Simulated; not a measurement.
# SnP3: a trial structure relaxed

Where does SnP3 go from the start given, structure reported for this formula (R-3m, No. 166)?

Computed with an electronic-structure code (DFT r2SCAN, scalar-relativistic, plane waves, PAW, unless a step's input says otherwise).

## 1. The starting structure

The structure is trigonal, space group R-3m (No. 166). The conventional cell has a = 7.379 Å, b = 7.379 Å, c = 10.513 Å, α = 90.00°, β = 90.00°, γ = 120.00°. Sn (site symmetry 3m) has 6 P at 2.66 to 2.92 Å as nearest neighbours. P (site symmetry m) is surrounded by 2 P at 2.22 Å and 2 Sn at 2.66 to 2.92 Å.

Coordinates:

```cif
data_structure
_symmetry_space_group_name_H-M 'R-3m:H'
_symmetry_Int_Tables_number 166
_cell_length_a 7.3785
_cell_length_b 7.3785
_cell_length_c 10.5125
_cell_angle_alpha 90.000
_cell_angle_beta 90.000
_cell_angle_gamma 120.000
_cell_volume 495.65
loop_
_atom_site_label
_atom_site_type_symbol
_atom_site_symmetry_multiplicity
_atom_site_Wyckoff_symbol
_atom_site_fract_x
_atom_site_fract_y
_atom_site_fract_z
_atom_site_occupancy
Sn1 Sn 6 c 0.33333 0.66667 0.92427 1
P1 P 18 h 0.51390 0.48610 0.28280 1
```

## 2. Probe: one point at the start

input.yaml reads:

```yaml
crystal:
  lattice:
    - [3.6892503374, 2.1299896754, 3.50417]
    - [-3.6892503374, 2.1299896754, 3.50417]
    - [0.0, -4.2599793508, 3.50417]
  atoms:
    - { symbol: Sn, position: [0.2576, 0.2576, 0.2576] }
    - { symbol: Sn, position: [0.7424, 0.7424, 0.7424] }
    - { symbol: P, position: [0.7967, 0.255, 0.7967] }
    - { symbol: P, position: [0.7967, 0.7967, 0.255] }
    - { symbol: P, position: [0.255, 0.7967, 0.7967] }
    - { symbol: P, position: [0.2033, 0.745, 0.2033] }
    - { symbol: P, position: [0.745, 0.2033, 0.2033] }
    - { symbol: P, position: [0.2033, 0.2033, 0.745] }
basis:
  ecutwfc: 500
kpoints:
  mp_grid: { grid: [3, 3, 3] }
hamiltonian:
  xc: r2scan
scf:
  occupations: { method: gaussian, width: 0.1 }
  lower_state_search: "off"
output:
  forces: true
  stress: true
  eigenvalues: true
```

The run is started by

```
dft run input.yaml --threads 1 --pin off --max-ram 2560MiB --backend cpu --events-out ev --progress --plain --runs-dir out
```

Standard output, cut to the lines that bear on the results:

```text
Warning: RAYON_NUM_THREADS=1 ignored (pool sized by the plan → 1); use --threads N
[...]
Pseudopotentials: kind: paw
Pseudopotential: Sn, paw, valence charge 14, recommended cutoff 500 eV (meta_gga), Sn.paw
Pseudopotential: P, paw, valence charge 5, recommended cutoff 500 eV (meta_gga), P.paw
Functional definition: r2SCAN
[...]
Crystal: 8 atoms, lattice volume = 165.216 Å³
Basis set: ecut = 500 eV, 4207 PW (Γ), exchange–correlation on 180×180×180 points (64 copies of the dense FFT grid, shifted against one another)
Bands: 37, of which v1, the nominal top of the filled ones, is band 29 counted from 1 (28 counted from 0)
Symmetry: 12 space group operations
Space group: R-3m (ITA 166), of the structure as read, at distance tolerance 5.5e-5 Å
k-points: 6 of 27
[...]
SCF iter   1: F=-16632.363560 eV  HF=-16632.313895 eV  |F-HF|=4.97e-2  |Δ(HF+E_count)|=         —  Δρ=5.56e-3  dr2=4.95e-2  dr2_τ=4.11e-2  ethr=1.77e-3  ⟨swp⟩=8.8  Hψ=1238  notcnv=0
[...]
SCF iter   7: F=-16632.386245 eV  HF=-16632.386245 eV  |F-HF|=2.16e-9  |Δ(HF+E_count)|=   6.81e-8  Δρ=2.80e-6  dr2=2.23e-8  dr2_τ=1.06e-9  ethr=1.72e-10  ⟨swp⟩=12.2  Hψ=1226  notcnv=0
[...]
SCF converged after 7 iterations
Free energy (F): -16632.386245 eV
[...]
E sigma→0 (E₀):  -16632.374627 eV
Entropy (-TS):   -0.023236 eV (-2.905 meV/atom)
Fermi energy:    8.982856 eV
[...]
--- Forces (eV/Å), atoms counted from 1 ---
  atom   1  Sn    -0.00000000    -0.00000000    -0.12182030
  atom   2  Sn    -0.00000000     0.00000000     0.12182030
  atom   3  P      0.11910480    -0.06876519     0.20880503
  atom   4  P      0.00000000     0.13753038     0.20880503
  atom   5  P     -0.11910480    -0.06876519     0.20880503
  atom   6  P     -0.11910480     0.06876519    -0.20880503
  atom   7  P      0.11910480     0.06876519    -0.20880503
  atom   8  P     -0.00000000    -0.13753038    -0.20880503
[...]
--- Stress (GPa, compression-positive) ---
        1.187314       0.000000       0.000000
        0.000000       1.187314      -0.000000
        0.000000       0.000000       0.853680
  P = ⅓ Tr σ = 1.0761 GPa (10.761 kbar)
--- Band table (eV; the first three rows and the last of 6) ---
[...]
```

It took 12 s on 1 thread of Intel Xeon Platinum 8488C (Sapphire Rapids), shared host; peak memory 0.83 GiB.

From the probe: pressure 1.1 GPa, largest force 0.25 eV/Å, gap on this mesh none (metal). By this gap the next run takes a mesh of 6×6×6.

## 3. Full relaxation

Changes to input.yaml since step 2:

```diff
@@ -17,3 +17,3 @@
 kpoints:
-  mp_grid: { grid: [3, 3, 3] }
+  mp_grid: { grid: [6, 6, 6] }
 hamiltonian:
@@ -22,3 +22,2 @@
   occupations: { method: gaussian, width: 0.1 }
-  lower_state_search: "off"
 output:
@@ -27 +26,6 @@
   eigenvalues: true
+relax:
+  adjacent_minimum: "off"
+  f_tol: 0.01
+  max_steps: 80
+  cell: { stress_tol: 0.05 }
```

The run is started by

```
dft run input.yaml --threads 1 --pin off --max-ram 2560MiB --backend cpu --events-out ev --progress --plain --runs-dir out
```

Standard output:

```text
Warning: RAYON_NUM_THREADS=1 ignored (pool sized by the plan → 1); use --threads N
Engine: dft, x86_64-unknown-linux-gnu
[... 4 set-up lines as earlier in the session ...]
  parameter k0 = 0.174
  parameter k1 = 0.065
  parameter a1 = 4.9479
  exchange = r2scan_x(k0 = k0, k1 = k1, a1 = a1)
  correlation = r2scan_c
Crystal: 8 atoms, lattice volume = 165.216 Å³
Basis set: ecut = 500 eV, 4207 PW (Γ), exchange–correlation on 180×180×180 points (64 copies of the dense FFT grid, shifted against one another)
Bands: 37, of which v1, the nominal top of the filled ones, is band 29 counted from 1 (28 counted from 0)
[... 2 set-up lines as earlier in the session ...]
k-points: 32 of 216
Non-local potential: Sn, projectors of the file, l = 0: 2, l = 1: 2, l = 2: 2, l = 3: 2
Non-local potential: P, projectors of the file, l = 0: 2, l = 1: 2, l = 2: 2
PAW form: soft (Blöchl's): semilocal exchange-correlation on the pseudo side does not see the compensation charge
PAW frozen core: Sn, regenerated for the run's functional (the file was generated under x = pbe(κ = 0.804, μ = 0.2195149727645171), c = pbe(β = 0.06672455060314922))
PAW frozen core: P, regenerated for the run's functional (the file was generated under x = pbe(κ = 0.804, μ = 0.2195149727645171), c = pbe(β = 0.06672455060314922))
PAW one-centre angular grid: Sn, 590 points (default); XC on 249 of its mesh's 2787 points in the sphere
PAW one-centre angular grid: P, 302 points (default); XC on 160 Gauss nodes
Initial density: superposition of atomic densities (neutral atoms: chi_scale 0, normalization atom), corrected by the library's trained network
Initial wavefunctions: pseudopotential atomic-orbital guess
Functional: x = r2scan, c = r2scan; τ floored in thin density (d = 2e-4 eV/Å³)
SCF iter   1: F=—  HF=-16632.376744 eV  |F-HF|=—  |Δ(HF+E_count)|=         —  Δρ=5.36e-3  dr2=4.01e-2  dr2_τ=4.04e-2  ethr=1.77e-3  ⟨swp⟩=9.7  Hψ=6713  notcnv=0  defer=2
preconditioner: auto → Kerker (q_TF=auto, 2.292 Å⁻¹)  [metal: Δε(μ)=0.040 eV  Ē_g=8.994 eV  σ=0.100 eV  W_gap=0.22  n_scr=26 (ndim 8)  ℏωp=17.8 eV  f_vac=0.001  D(μ)=2.57/eV (n_scr^D=12)]
SCF iter   2: F=—  HF=-16632.455558 eV  |F-HF|=—  |Δ(HF+E_count)|=   7.88e-2  Δρ=2.89e-3  dr2=1.06e-2  dr2_τ=2.26e-4  ethr=6.91e-5  ⟨swp⟩=2.0  Hψ=2555  notcnv=0  defer=63
SCF iter   3: F=—  HF=-16632.456725 eV  |F-HF|=—  |Δ(HF+E_count)|=   1.17e-3  Δρ=9.38e-4  dr2=1.39e-3  dr2_τ=5.21e-5  ethr=1.82e-5  ⟨swp⟩=2.7  Hψ=1722  notcnv=0  defer=63
SCF iter   4: F=—  HF=-16632.456702 eV  |F-HF|=—  |Δ(HF+E_count)|=   2.25e-5  Δρ=1.97e-4  dr2=1.08e-4  dr2_τ=4.69e-6  ethr=2.40e-6  ⟨swp⟩=2.7  Hψ=2103  notcnv=0  defer=63
SCF iter   5: F=—  HF=-16632.456715 eV  |F-HF|=—  |Δ(HF+E_count)|=   1.27e-5  Δρ=7.33e-5  dr2=1.58e-5  dr2_τ=1.80e-7  ethr=1.86e-7  ⟨swp⟩=2.9  Hψ=2085  notcnv=0  defer=63
SCF iter   6: F=—  HF=-16632.456683 eV  |F-HF|=—  |Δ(HF+E_count)|=   3.17e-5  Δρ=1.66e-5  dr2=1.00e-6  dr2_τ=3.67e-8  ethr=2.73e-8  ⟨swp⟩=2.8  Hψ=1928  notcnv=0  defer=63
SCF iter   7: F=—  HF=-16632.456683 eV  |F-HF|=—  |Δ(HF+E_count)|=   5.32e-8  Δρ=6.90e-6  dr2=1.26e-7  dr2_τ=8.39e-9  ethr=1.72e-9  ⟨swp⟩=2.0  Hψ=2045  notcnv=0  defer=63
SCF iter   8: F=-16632.456683 eV  HF=-16632.456683 eV  |F-HF|=1.31e-9  |Δ(HF+E_count)|=   1.33e-8  Δρ=2.19e-6  dr2=1.69e-8  dr2_τ=1.32e-9  ethr=1.72e-10  ⟨swp⟩=12.0  Hψ=5891  notcnv=0
SCF 1 converged in 8 iterations: F = -16632.456683 eV  dr2 = 1.69e-8
relax step   1: F+E_penalty+E_count = -16632.45668341 eV  Δ(F+E_penalty+E_count) = +0.000e0 eV  max|allowed force component| = 6.884e-2 eV/Å  Δτ_max = 0.0000 Å  P = +1.281 GPa  Ω = 165.216 Å³  (8 SCF iters, dr2 threshold 1.00e-7 eV, accepted)
Crystal: 8 atoms, lattice volume = 172.722 Å³
Basis set: ecut = 500 eV, 4381 PW (Γ), exchange–correlation on 180×180×180 points (64 copies of the dense FFT grid, shifted against one another)
Initial density: handed on by an earlier stage of this run
Initial wavefunctions: those handed on with the density
iter 1 solved again at ethr=1.95e-5 eV; its pass at ethr=3.10e-3 eV (dr2=1.13e-2 eV) is discarded
SCF iter   1: F=—  HF=-16632.381099 eV  |F-HF|=—  |Δ(HF+E_count)|=         —  Δρ=2.43e-3  dr2=1.13e-2  dr2_τ=3.30e-2  ethr=1.95e-5  ⟨swp⟩=2.4  Hψ=7168  notcnv=0
preconditioner: auto → Kerker (q_TF=auto, 2.275 Å⁻¹)  [metal: Δε(μ)=0.042 eV  Ē_g=8.849 eV  σ=0.100 eV  W_gap=0.23  n_scr=32 (ndim 8)  ℏωp=17.4 eV  f_vac=0.003  D(μ)=2.32/eV (n_scr^D=12)]
SCF iter   2: F=—  HF=-16632.471993 eV  |F-HF|=—  |Δ(HF+E_count)|=   9.09e-2  Δρ=1.56e-3  dr2=3.73e-3  dr2_τ=1.37e-4  ethr=1.95e-5  ⟨swp⟩=2.4  Hψ=2372  notcnv=0
SCF iter   3: F=—  HF=-16632.472225 eV  |F-HF|=—  |Δ(HF+E_count)|=   2.32e-4  Δρ=8.16e-4  dr2=1.13e-3  dr2_τ=1.30e-5  ethr=6.43e-6  ⟨swp⟩=1.8  Hψ=1294  notcnv=0
SCF iter   4: F=—  HF=-16632.472407 eV  |F-HF|=—  |Δ(HF+E_count)|=   1.83e-4  Δρ=1.27e-4  dr2=4.22e-5  dr2_τ=5.51e-7  ethr=1.95e-6  ⟨swp⟩=2.4  Hψ=1724  notcnv=0
SCF iter   5: F=—  HF=-16632.472379 eV  |F-HF|=—  |Δ(HF+E_count)|=   2.85e-5  Δρ=3.44e-5  dr2=6.08e-6  dr2_τ=1.76e-7  ethr=7.28e-8  ⟨swp⟩=2.8  Hψ=2093  notcnv=0
SCF iter   6: F=—  HF=-16632.472379 eV  |F-HF|=—  |Δ(HF+E_count)|=   2.94e-7  Δρ=1.34e-5  dr2=8.96e-7  dr2_τ=1.20e-8  ethr=1.05e-8  ⟨swp⟩=2.8  Hψ=2185  notcnv=0
SCF iter   7: F=-16632.472379 eV  HF=-16632.472379 eV  |F-HF|=4.52e-8  |Δ(HF+E_count)|=   1.70e-8  Δρ=5.80e-6  dr2=1.53e-7  dr2_τ=2.65e-9  ethr=1.38e-9  ⟨swp⟩=8.8  Hψ=5332  notcnv=0
SCF 2 converged in 7 iterations: F = -16632.472379 eV  dr2 = 1.53e-7
relax step   2: F+E_penalty+E_count = -16632.47237862 eV  Δ(F+E_penalty+E_count) = -1.570e-2 eV  max|allowed force component| = 5.412e-2 eV/Å  Δτ_max = 0.0289 Å  P = -0.850 GPa  Ω = 172.722 Å³  energy of the carried Pulay correction = -6.032e-4 eV  (7 SCF iters, dr2 threshold 8.00e-7 eV, accepted)
Crystal: 8 atoms, lattice volume = 170.445 Å³
Basis set: ecut = 500 eV, 4369 PW (Γ), exchange–correlation on 180×180×180 points (64 copies of the dense FFT grid, shifted against one another)
iter 1 solved again at ethr=3.83e-6 eV; its pass at ethr=3.10e-3 eV (dr2=2.22e-3 eV) is discarded
SCF iter   1: F=—  HF=-16632.448392 eV  |F-HF|=—  |Δ(HF+E_count)|=         —  Δρ=1.34e-3  dr2=2.26e-3  dr2_τ=2.41e-2  ethr=3.83e-6  ⟨swp⟩=2.2  Hψ=6942  notcnv=0
preconditioner: auto → Kerker (q_TF=auto, 2.280 Å⁻¹)  [metal: Δε(μ)=0.096 eV  Ē_g=8.903 eV  σ=0.100 eV  W_gap=0.42  n_scr=26 (ndim 8)  ℏωp=17.5 eV  f_vac=0.002  D(μ)=2.22/eV (n_scr^D=12)]
SCF iter   2: F=—  HF=-16632.481198 eV  |F-HF|=—  |Δ(HF+E_count)|=   3.28e-2  Δρ=8.67e-4  dr2=1.49e-3  dr2_τ=1.90e-5  ethr=3.83e-6  ⟨swp⟩=3.0  Hψ=2311  notcnv=0
SCF iter   3: F=—  HF=-16632.481176 eV  |F-HF|=—  |Δ(HF+E_count)|=   2.21e-5  Δρ=4.86e-4  dr2=6.14e-4  dr2_τ=3.68e-6  ethr=2.57e-6  ⟨swp⟩=1.0  Hψ=1184  notcnv=0
SCF iter   4: F=—  HF=-16632.481124 eV  |F-HF|=—  |Δ(HF+E_count)|=   5.20e-5  Δρ=1.03e-4  dr2=4.54e-5  dr2_τ=4.58e-7  ethr=1.06e-6  ⟨swp⟩=2.1  Hψ=1611  notcnv=0
SCF iter   5: F=—  HF=-16632.481125 eV  |F-HF|=—  |Δ(HF+E_count)|=   1.53e-6  Δρ=3.68e-5  dr2=6.53e-6  dr2_τ=2.50e-8  ethr=7.83e-8  ⟨swp⟩=2.2  Hψ=2060  notcnv=0
SCF iter   6: F=-16632.481125 eV  HF=-16632.481125 eV  |F-HF|=5.60e-8  |Δ(HF+E_count)|=   4.95e-7  Δρ=1.11e-5  dr2=4.08e-7  dr2_τ=7.08e-9  ethr=1.38e-9  ⟨swp⟩=6.8  Hψ=6747  notcnv=0
SCF 3 converged in 6 iterations: F = -16632.481125 eV  dr2 = 4.08e-7
relax step   3: F+E_penalty+E_count = -16632.48112468 eV  Δ(F+E_penalty+E_count) = -8.746e-3 eV  max|allowed force component| = 9.754e-2 eV/Å  Δτ_max = 0.0317 Å  P = -0.168 GPa  Ω = 170.445 Å³  energy of the carried Pulay correction = -4.231e-4 eV  (6 SCF iters, dr2 threshold 8.00e-7 eV, accepted)
[... 11 lines left out ...]
relax step   4: F+E_penalty+E_count = -16632.48265918 eV  Δ(F+E_penalty+E_count) = -1.535e-3 eV  max|allowed force component| = 2.297e-2 eV/Å  Δτ_max = 0.0141 Å  P = -0.079 GPa  Ω = 170.255 Å³  energy of the carried Pulay correction = -4.079e-4 eV  (6 SCF iters, dr2 threshold 5.95e-7 eV, accepted)
[... 9 lines left out ...]
relax step   5: F+E_penalty+E_count = -16632.48262533 eV  Δ(F+E_penalty+E_count) = +3.385e-5 eV  max|allowed force component| = 3.128e-2 eV/Å  Δτ_max = 0.0059 Å  P = -0.074 GPa  Ω = 170.386 Å³  energy of the carried Pulay correction = -4.184e-4 eV  (5 SCF iters, dr2 threshold 3.44e-8 eV, rejected (line search))
[... 12 lines left out ...]
relax step   6: F+E_penalty+E_count = -16632.48288248 eV  Δ(F+E_penalty+E_count) = -2.233e-4 eV  max|allowed force component| = 8.011e-3 eV/Å  Δτ_max = 0.0027 Å  P = -0.021 GPa  Ω = 170.243 Å³  energy of the carried Pulay correction = -4.069e-4 eV  (8 SCF iters, accepted)
Initial wavefunctions: pseudopotential atomic-orbital guess (no wavefunctions were taken with the density)
iter 1 solved again at ethr=6.36e-7 eV; its pass at ethr=3.10e-3 eV (dr2=3.69e-4 eV) is discarded
SCF iter   1: F=—  HF=-16632.483325 eV  |F-HF|=—  |Δ(HF+E_count)|=         —  Δρ=1.56e-5  dr2=4.39e-8  dr2_τ=2.75e-7  ethr=6.36e-7  ⟨swp⟩=4.0  Hψ=9601  notcnv=0
eigensolver tolerance schedule: the retry pair's looser diagonalisation over-reported the residual by 8399.05 of it (diagonalisation noise at an unbounded share of the residual, at the tolerance the schedule requests for it); recorded, not acted on — ethr = c·dr2/N_el stays at c = 1.0e-1
preconditioner: auto → Kerker (q_TF=auto, 2.280 Å⁻¹)  [metal: Δε(μ)=0.099 eV  Ē_g=8.909 eV  σ=0.100 eV  W_gap=0.43  n_scr=26 (ndim 8)  ℏωp=17.5 eV  f_vac=0.001  D(μ)=2.23/eV (n_scr^D=12)]
SCF iter   2: F=—  HF=-16632.483303 eV  |F-HF|=—  |Δ(HF+E_count)|=   2.13e-5  Δρ=8.39e-6  dr2=1.40e-8  dr2_τ=1.89e-8  ethr=7.57e-11  ⟨swp⟩=4.5  Hψ=3537  notcnv=0
SCF iter   3: F=—  HF=-16632.483304 eV  |F-HF|=—  |Δ(HF+E_count)|=   1.58e-7  Δρ=4.03e-6  dr2=3.57e-9  dr2_τ=3.84e-9  ethr=2.41e-11  ⟨swp⟩=2.0  Hψ=1821  notcnv=0
SCF iter   4: F=—  HF=-16632.483304 eV  |F-HF|=—  |Δ(HF+E_count)|=   3.70e-8  Δρ=1.71e-6  dr2=6.21e-10  dr2_τ=7.41e-10  ethr=6.15e-12  ⟨swp⟩=2.3  Hψ=1887  notcnv=0
SCF iter   5: F=-16632.483304 eV  HF=-16632.483304 eV  |F-HF|=3.75e-10  |Δ(HF+E_count)|=   8.04e-9  Δρ=3.82e-7  dr2=3.96e-11  dr2_τ=3.60e-11  ethr=1.00e-12  ⟨swp⟩=7.0  Hψ=6881  notcnv=0
SCF 7 converged in 5 iterations: F = -16632.483304 eV  dr2 = 3.96e-11
relax step   7: F+E_penalty+E_count = -16632.48330355 eV  Δ(F+E_penalty+E_count) = -4.211e-4 eV  max|allowed force component| = 8.054e-3 eV/Å  Δτ_max = 0.0000 Å  P = -0.020 GPa  Ω = 170.243 Å³  stress off target by 3.92e-2 GPa  SCF on the basis re-selected at this cell (its energy is not comparable with the rows above)  (5 SCF iters)
basis re-selected at this cell: Δ(F+E_penalty+E_count) = -4.211e-4 eV, ΔP = +0.000 GPa vs the last step (what re-selecting the basis moved, of the pressure what is left beyond the Pulay correction that the steps carried, after the strain that the cell walked since its last selection, with what the two solves' SCF thresholds leave and, on support functions, any second-order correction that the steps lacked; it is no measure of the basis error at this ecutwfc). This SCF's stress stands 3.92e-2 GPa from its target on what of the cell is left free (relax.cell.stress_tol is 5.00e-2 GPa) and its largest allowed force component is 8.05e-3 eV/Å (relax.f_tol is 1.00e-2 eV/Å): within both
SCF converged after 5 iterations
Free energy (F): -16632.483304 eV
Harris-Foulkes:  -16632.483304 eV  (|F-HF|=3.75e-10)
Internal energy: -16632.472138 eV  (E = F + TS)
E sigma→0 (E₀):  -16632.477721 eV
Entropy (-TS):   -0.011165 eV (-1.396 meV/atom)
Fermi energy:    8.605215 eV
--- Per-component energies (eV) ---
  E_band       = -203.171201
  E_kinetic    = 790.899802
  E_local      = -2579.319779  (includes V_loc(G=0)·N_el)
  E_nonlocal   = 134.248349
  E_hartree    = 1396.497245
  E_xc         = -1098.659136
  E_vxc        = -598.097489  (∫ρ·V_xc dr)
  E_paw        = -11773.222859  (= ΣΔE_a)
  E_vpaw       = -774.782876  (= ΣTr[D̂ρ^β])
  E_aug_tail   = 0.000002  (compensation charges beyond the density's cutoff)
  E_vtau       = 30.886509  (kinetic-family band-sum trace: ∫τ·v_τ [+ j·A + Jᵃ·Aᵃ] dr)
  E_ewald      = -3503.841350
  E_core_change = 0.925587  (= ΣΔE_core)
  E_smearing   = -0.011165  (= −TS)
  E_closure    = 0.000000  (closes the sum)
  Σ components = -16632.483304   (vs F -16632.483304, Δ=0.00e0)
--- Forces (eV/Å), atoms counted from 1 ---
  atom   1  Sn     0.00000000    -0.00000000     0.00413375
  atom   2  Sn    -0.00000000     0.00000000    -0.00413375
  atom   3  P      0.00076864    -0.00044377     0.00805356
  atom   4  P      0.00000000     0.00088755     0.00805356
  atom   5  P     -0.00076864    -0.00044377     0.00805356
  atom   6  P     -0.00076864     0.00044377    -0.00805356
  atom   7  P      0.00076864     0.00044377    -0.00805356
  atom   8  P     -0.00000000    -0.00088755    -0.00805356
  max |Σ_I F_I| component: 5.56e-17 eV/Å
--- Stress (GPa, compression-positive) ---
       -0.039238      -0.000000       0.000000
       -0.000000      -0.039238       0.000000
        0.000000      -0.000000       0.018100
  P = ⅓ Tr σ = -0.0201 GPa (-0.201 kbar)
--- Band table (eV; the first three rows and the last of 32) ---
  k-point 0: bands = ["-14.0152", "-14.0152", "-14.0050", "-14.0050", "-13.9760", "-13.9760", "-13.9717", "-13.9715", "-13.9681", "-13.9681", "-6.9571", "-4.4309", "-4.4309", "-1.2239", "-1.2239", "-1.1388", "0.5599", "2.7309", "2.7309", "3.2947", "3.7251", "4.1321", "4.5758", "4.5758", "5.0295", "5.0295", "5.4709", "6.5833", "6.6874", "6.6874", "9.9115", "9.9115", "10.3627", "10.9073", "11.9780", "11.9780", "13.9290"]
  k-point 1: bands = ["-14.0146", "-14.0136", "-14.0056", "-14.0045", "-13.9756", "-13.9755", "-13.9718", "-13.9716", "-13.9687", "-13.9686", "-6.8735", "-4.6057", "-4.4074", "-1.6867", "-1.2633", "-0.6218", "0.7687", "2.5132", "2.6815", "3.3290", "3.3802", "3.9907", "4.5510", "4.8785", "4.8883", "5.0460", "5.8061", "6.4297", "6.5211", "7.4536", "10.0409", "10.3882", "10.7416", "11.2861", "11.5279", "12.2262", "13.3829"]
  k-point 2: bands = ["-14.0130", "-14.0100", "-14.0071", "-14.0039", "-13.9744", "-13.9742", "-13.9720", "-13.9718", "-13.9704", "-13.9700", "-6.6627", "-5.0007", "-4.3580", "-1.8887", "-1.3514", "-0.4506", "1.4167", "2.4130", "2.5938", "3.0588", "3.1158", "3.5079", "4.1374", "4.7709", "4.8698", "5.9468", "6.0164", "6.1700", "7.3766", "8.5104", "10.2289", "10.6772", "11.2711", "11.2823", "12.1189", "12.2401", "12.8812"]
  k-point 31: bands = ["-14.0041", "-14.0041", "-14.0028", "-14.0028", "-13.9752", "-13.9730", "-13.9730", "-13.9727", "-13.9727", "-13.9711", "-6.1766", "-4.6648", "-4.6648", "-2.0778", "-2.0778", "-0.7694", "-0.7386", "-0.6098", "3.8665", "4.5965", "4.5965", "5.7085", "5.7085", "5.9446", "7.2584", "7.2584", "7.7695", "7.7695", "9.2499", "9.2499", "9.2706", "9.2706", "9.2829", "9.3598", "9.7434", "10.8989", "10.9484"]
--- Relaxed structure (6 steps of the walk, 5 accepted, 1 SCFs on fresh bases) ---
  F+E_penalty+E_count = -16632.48330355 eV   max|allowed force component| = 8.054e-3 eV/Å   (the final SCF, on the basis selected at the relaxed cell)
  cell:  # Å, volume = 170.2426 Å³
    - [3.6963277652053086, 2.1340758302543725, 3.596968762536348]
    - [-3.6963277652053086, 2.1340758302543725, 3.596968762536348]
    - [1.275836177851024e-17, -4.268151660508745, 3.596968762536348]
  atoms:
    - { symbol: Sn, position: [0.25377194714477846, 0.25377194714477846, 0.25377194714477846] }
    - { symbol: Sn, position: [0.7462280528552213, 0.7462280528552213, 0.7462280528552213] }
    - { symbol: P, position: [0.7984753115831842, 0.25906324717847773, 0.7984753115831842] }
    - { symbol: P, position: [0.7984753115831842, 0.7984753115831842, 0.2590632471784776] }
    - { symbol: P, position: [0.25906324717847773, 0.7984753115831842, 0.7984753115831842] }
    - { symbol: P, position: [0.2015246884168158, 0.7409367528215223, 0.20152468841681564] }
    - { symbol: P, position: [0.7409367528215223, 0.2015246884168158, 0.20152468841681564] }
    - { symbol: P, position: [0.20152468841681567, 0.20152468841681567, 0.7409367528215224] }
```

Wall time 2.7 min (1 thread of Intel Xeon Platinum 8488C (Sapphire Rapids), shared host); peak memory 0.93 GiB.

The steps of the relaxation:

```csv
step,E - E(step 1) (eV/cell),largest force component (eV/Å),pressure (GPa),volume (Å³)
1,0.0000,0.0688,1.28,165.22
2,-0.0157,0.0541,-0.85,172.72
3,-0.0244,0.0975,-0.17,170.45
4,-0.0260,0.0230,-0.08,170.25
5,-0.0259,0.0313,-0.07,170.39
6,-0.0262,0.0080,-0.02,170.24
7,-0.0266,0.0081,-0.02,170.24
```

Step 1 is the start. Step 7 repeats the geometry before it on a plane-wave basis chosen anew for that cell, so its energy need not be comparable with the rows above. Step 5 was tried and not accepted.

Lengths and angles in the start's conventional setting:

|  | before | after | change |
| --- | --- | --- | --- |
| a (Å) | 7.379 | 7.393 | +0.2 % |
| b (Å) | 7.379 | 7.393 | +0.2 % |
| c (Å) | 10.513 | 10.791 | +2.6 % |
| volume (Å³/atom) | 20.65 | 21.28 | +3.0 % |
| shortest distance (Å) | 2.223 | 2.222 | 0.0 % |
| space group (0.01 Å) | R-3m | R-3m | same |

Forces and stress were held to the start's 12 operations: a distortion of lower symmetry was not tested.

(Continued in part 2 of 2.)
